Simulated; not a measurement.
# C2H8FNSi: one molecule under many settings, part 2 of 2

Gaussian basis; the settings change from run to run. The steps go on from the part before.

## Step 9: r2SCAN50/def2-SVP

Set apart from the defaults: unrestricted orbitals, atoms shaken by 0.08 Å.

The input, in.yaml:

```yaml
crystal:
  periodic: [false, false, false]
  atoms:
    - {symbol: C, position_ang: [-1.791540, 0.128382, -0.499024]}
    - {symbol: Si, position_ang: [0.126241, 0.234234, -0.218230]}
    - {symbol: C, position_ang: [1.225698, -1.288759, -0.157626]}
    - {symbol: N, position_ang: [0.347772, 1.174144, 1.148254]}
    - {symbol: F, position_ang: [0.803909, 1.069398, -1.628656]}
    - {symbol: H, position_ang: [-2.107951, -0.410511, 0.363795]}
    - {symbol: H, position_ang: [-1.798125, -0.577116, -1.411733]}
    - {symbol: H, position_ang: [-2.127088, 0.980025, -0.658490]}
    - {symbol: H, position_ang: [0.923593, -1.965877, 0.680920]}
    - {symbol: H, position_ang: [2.274049, -1.138881, 0.202271]}
    - {symbol: H, position_ang: [1.075732, -1.820120, -0.937738]}
    - {symbol: H, position_ang: [-0.216660, 2.034667, 1.211279]}
    - {symbol: H, position_ang: [1.196492, 1.281389, 1.594735]}
basis:
  gaussian: {orbitals: def2-SVP}
magnetization: {spin_polarized: true, initial_magnetization: 0}
hamiltonian: {xc: {name: r2SCAN50}}
output: {forces: true}
```

Run with:

```bash
dft run in.yaml --threads 4 --pin off --events-out ev --progress --plain --max-ram 10444MiB
```

Standard output:

```text
Functional definition: r2SCAN50
  name "r2SCAN50"
  cite "Bursch, Neugebauer, Ehlert & Grimme, J. Chem. Phys. 156, 134105 (2022) doi:10.1063/5.0086040"
  cite "Furness, Kaplan, Ning, Perdew & Sun, J. Phys. Chem. Lett. 11, 8208 (2020) doi:10.1021/acs.jpclett.0c02405"
  cite "Furness, Kaplan, Ning, Perdew & Sun, J. Phys. Chem. Lett. 11, 9248 (2020) doi:10.1021/acs.jpclett.0c03077"
  parent r2scan
  parameter a = 0.5
  parameter k0 = 0.174
  parameter k1 = 0.065
  parameter a1 = 4.9479
  exchange = (1 - a)*r2scan_x(k0 = k0, k1 = k1, a1 = a1) + a*exact_x
  correlation = r2scan_c
1140 factors; integrals over basis functions are off by at most 1.4e-3 eV
mean field evaluation 1: about -14270.0379 eV, gradient 4.3e1 eV
mean field evaluation 2: about -14272.7489 eV, gradient 3.5e1 eV
mean field evaluation 4: about -14277.5926 eV, gradient 9.5e-1 eV
mean field evaluation 8: about -14277.6188 eV, gradient 1.9e-2 eV
mean field -14277.61877941 eV, -524.6928124257 hartree, gradient 5.3e-5 eV, S^2 0.000000; 0 other end points of the search recorded, 0 dependent functions left out
the calculation of the forces begins
reference -14277.61878576 eV, -524.6928126592 hartree; 25, 25 occupied and 89, 89 virtual orbitals, 1140 factors
Total energy: -14277.61878576 eV, -524.6928126592 hartree
Atom 0 at    -1.791540     0.128382    -0.499024 Å, force     6.814275    -9.999313    -0.548660 eV/Å
Atom 1 at     0.126241     0.234234    -0.218230 Å, force     0.826027     1.273895    -2.948261 eV/Å
Atom 2 at     1.225698    -1.288759    -0.157626 Å, force     0.318986     3.150078     7.795243 eV/Å
Atom 3 at     0.347772     1.174144     1.148254 Å, force    -2.456924     1.262495    -0.230586 eV/Å
Atom 4 at     0.803909     1.069398    -1.628656 Å, force    -1.444946    -1.492059     2.388577 eV/Å
Atom 5 at    -2.107951    -0.410511     0.363795 Å, force    -0.881276    -0.170402     0.623281 eV/Å
Atom 6 at    -1.798125    -0.577116    -1.411733 Å, force    -0.698600     1.321867     1.346466 eV/Å
Atom 7 at    -2.127088     0.980025    -0.658490 Å, force    -3.764039     8.320068    -1.557728 eV/Å
Atom 8 at     0.923593    -1.965877     0.680920 Å, force    -0.434302     0.543513    -0.491019 eV/Å
Atom 9 at     2.274049    -1.138881     0.202271 Å, force    -0.657822     0.369422    -1.273245 eV/Å
Atom 10 at     1.075732    -1.820120    -0.937738 Å, force    -0.230480    -3.861902    -6.165182 eV/Å
Atom 11 at    -0.216660     2.034667     1.211279 Å, force     0.658362    -0.973390     0.092980 eV/Å
Atom 12 at     1.196492     1.281389     1.594735 Å, force     1.950740     0.255727     0.968133 eV/Å
Dipole moment:    -0.122450    -0.151833     0.508661 e Å
```

It took 3 s on 4 threads of Intel Xeon at 2.80GHz, shared host; peak memory 0.4 GiB.

Largest force 12.113 eV/Å, dipole 2.62 D, ⟨S²⟩ 0.000.

## Step 10: B97M-V/def2-mTZVP

This run has unrestricted orbitals, relativity set to scalar.

The input, in.yaml:

```yaml
crystal:
  periodic: [false, false, false]
  atoms:
    - {symbol: C, position_ang: [-1.641195, 0.055540, -0.503504]}
    - {symbol: Si, position_ang: [0.176842, 0.301660, -0.223712]}
    - {symbol: C, position_ang: [1.159170, -1.265219, -0.068667]}
    - {symbol: N, position_ang: [0.398827, 1.235961, 1.187290]}
    - {symbol: F, position_ang: [0.732735, 1.046004, -1.544463]}
    - {symbol: H, position_ang: [-2.089598, -0.518648, 0.310205]}
    - {symbol: H, position_ang: [-1.819884, -0.477403, -1.440313]}
    - {symbol: H, position_ang: [-2.160500, 1.015692, -0.567187]}
    - {symbol: H, position_ang: [0.792584, -1.878744, 0.757215]}
    - {symbol: H, position_ang: [2.215296, -1.048085, 0.113122]}
    - {symbol: H, position_ang: [1.098100, -1.852736, -0.987696]}
    - {symbol: H, position_ang: [-0.173964, 2.044164, 1.368531]}
    - {symbol: H, position_ang: [1.311587, 1.341816, 1.599168]}
basis:
  gaussian: {orbitals: def2-mTZVP}
magnetization: {spin_polarized: true, initial_magnetization: 0}
hamiltonian: {xc: {name: B97M-V}, pseudopotentials: {relativity: scalar}}
```

Same command.

Standard output:

```text
Functional definition: B97M-V
  name "B97M-V"
  cite "Mardirossian & Head-Gordon, J. Chem. Phys. 142, 074111 (2015) doi:10.1063/1.4907719"
  cite "Becke, J. Chem. Phys. 107, 8554 (1997) doi:10.1063/1.475007"
  cite "Vydrov & Van Voorhis, J. Chem. Phys. 133, 244103 (2010) doi:10.1063/1.3521275"
  # Of w^i u^j: cxij and so on, Table III.
  parameter cx00 = 1.000
  parameter cx01 = 1.308
  parameter cx02 = 1.901
  parameter cx10 = 0.416
  parameter cx11 = 3.070
  parameter css00 = 1.000
  parameter css02 = -1.855
  parameter css10 = -5.668
  parameter css32 = -20.497
  parameter css42 = -20.364
  parameter cos00 = 1.000
  parameter cos01 = 1.573
  parameter cos03 = -6.298
  parameter cos10 = 2.535
  parameter cos32 = -6.427
  parameter b = 6.0
  parameter c = 0.01
  gx(w, u) = cx00 + cx01*u + cx02*u^2 + (cx10 + cx11*u)*w
  gss(w, u) = css00 + css02*u^2 + css10*w + (css32*w^3 + css42*w^4)*u^2
  gos(w, u) = cos00 + cos01*u + cos03*u^3 + cos10*w + cos32*w^3*u^2
  exchange = spin_sum(e_x_unif_s*gx(b97_w, b97_u_x))
  correlation = spin_sum(e_c_pw_mod_same_spin*gss(b97_w, b97_u_same))
      + integral(e_c_pw_mod_opposite_spin*gos(b97_w_opposite, b97_u_opposite)) + vv10(b, c)
1215 factors; their error is unknown
mean field evaluation 1: about -14293.0348 eV, gradient 6.5e1 eV
mean field evaluation 2: about -14277.4821 eV, gradient 8.2e1 eV
mean field evaluation 4: about -14310.0547 eV, gradient 5.5e0 eV
mean field evaluation 8: about -14310.1913 eV, gradient 1.2e-1 eV
mean field evaluation 16: about -14310.1343 eV, gradient 7.5e-5 eV
mean field -14310.13431877 eV, -525.8877364574 hartree, gradient 7.5e-5 eV, S^2 0.000000; 0 other end points of the search recorded, 0 dependent functions left out
reference -14310.13438265 eV, -525.8877388050 hartree; 25, 25 occupied and 97, 97 virtual orbitals, 1215 factors
Total energy: -14310.13438265 eV, -525.8877388050 hartree
Relativity: scalar
```

It took 4.9 s on 4 threads of Intel Xeon at 2.80GHz, shared host; peak memory 0.4 GiB.

⟨S²⟩ 0.000.

## Step 11: The runs in one table

```tsv
level	charge	multiplicity	geometry	functions	energy (eV)	time
BHLYP/cc-pVDZ	1	2	relaxed	114	-14279.458	7 s
r2SCAN0/x2c-TZVPPall	0	1	relaxed	278	-14311.613	4 s
B2PLYP/def2-mTZVP	0	1	shaken	122	-14275.336	3.9 s
SPW92/def2-TZVPD	0	1	relaxed	266	-14213.613	9.5 s
wB97/aug-cc-pVDZ	0	1	relaxed	191	-14291.832	6.5 s
wB97X/6-31G	1	2	relaxed	65	-14277.238	6 s
revPBE0/def2-TZVP	0	3	relaxed	209	-14285.245	21 s
r2SCAN50/def2-SVP	0	1	shaken	114	-14277.619	3 s
B97M-V/def2-mTZVP	0	1	relaxed	122	-14310.134	4.9 s
```

## Step 12: What came out

What follows sums up all 2 parts.

| quantity | value |
| --- | --- |
| runs | 9 |
| quickest | r2SCAN50/def2-SVP, 3 s |
| slowest | revPBE0/def2-TZVP, 21 s |
| spread of total energies, same state and geometry | 98.0 eV |
| dipole, same state and geometry | 1.57 to 1.58 D |

**Reading.** revPBE0/def2-TZVP took 7 times as long as r2SCAN50/def2-SVP. The jobs differ in tasks and options as well as level. Total energies at one charge and spin differ by 98 eV between levels, so only differences within one level mean anything. Some of these runs are scalar-relativistic and others not, which shifts the totals of all-electron atoms past neon by several eV an atom and more; core potentials, where a basis has them, take the core out of the total altogether. At the PBE0-D4/def2-TZVP geometry and in the same state, the sound runs without point charges leave forces up to 1.74 eV/Å (wB97/aug-cc-pVDZ), against 17.7 eV/Å where the atoms were moved.
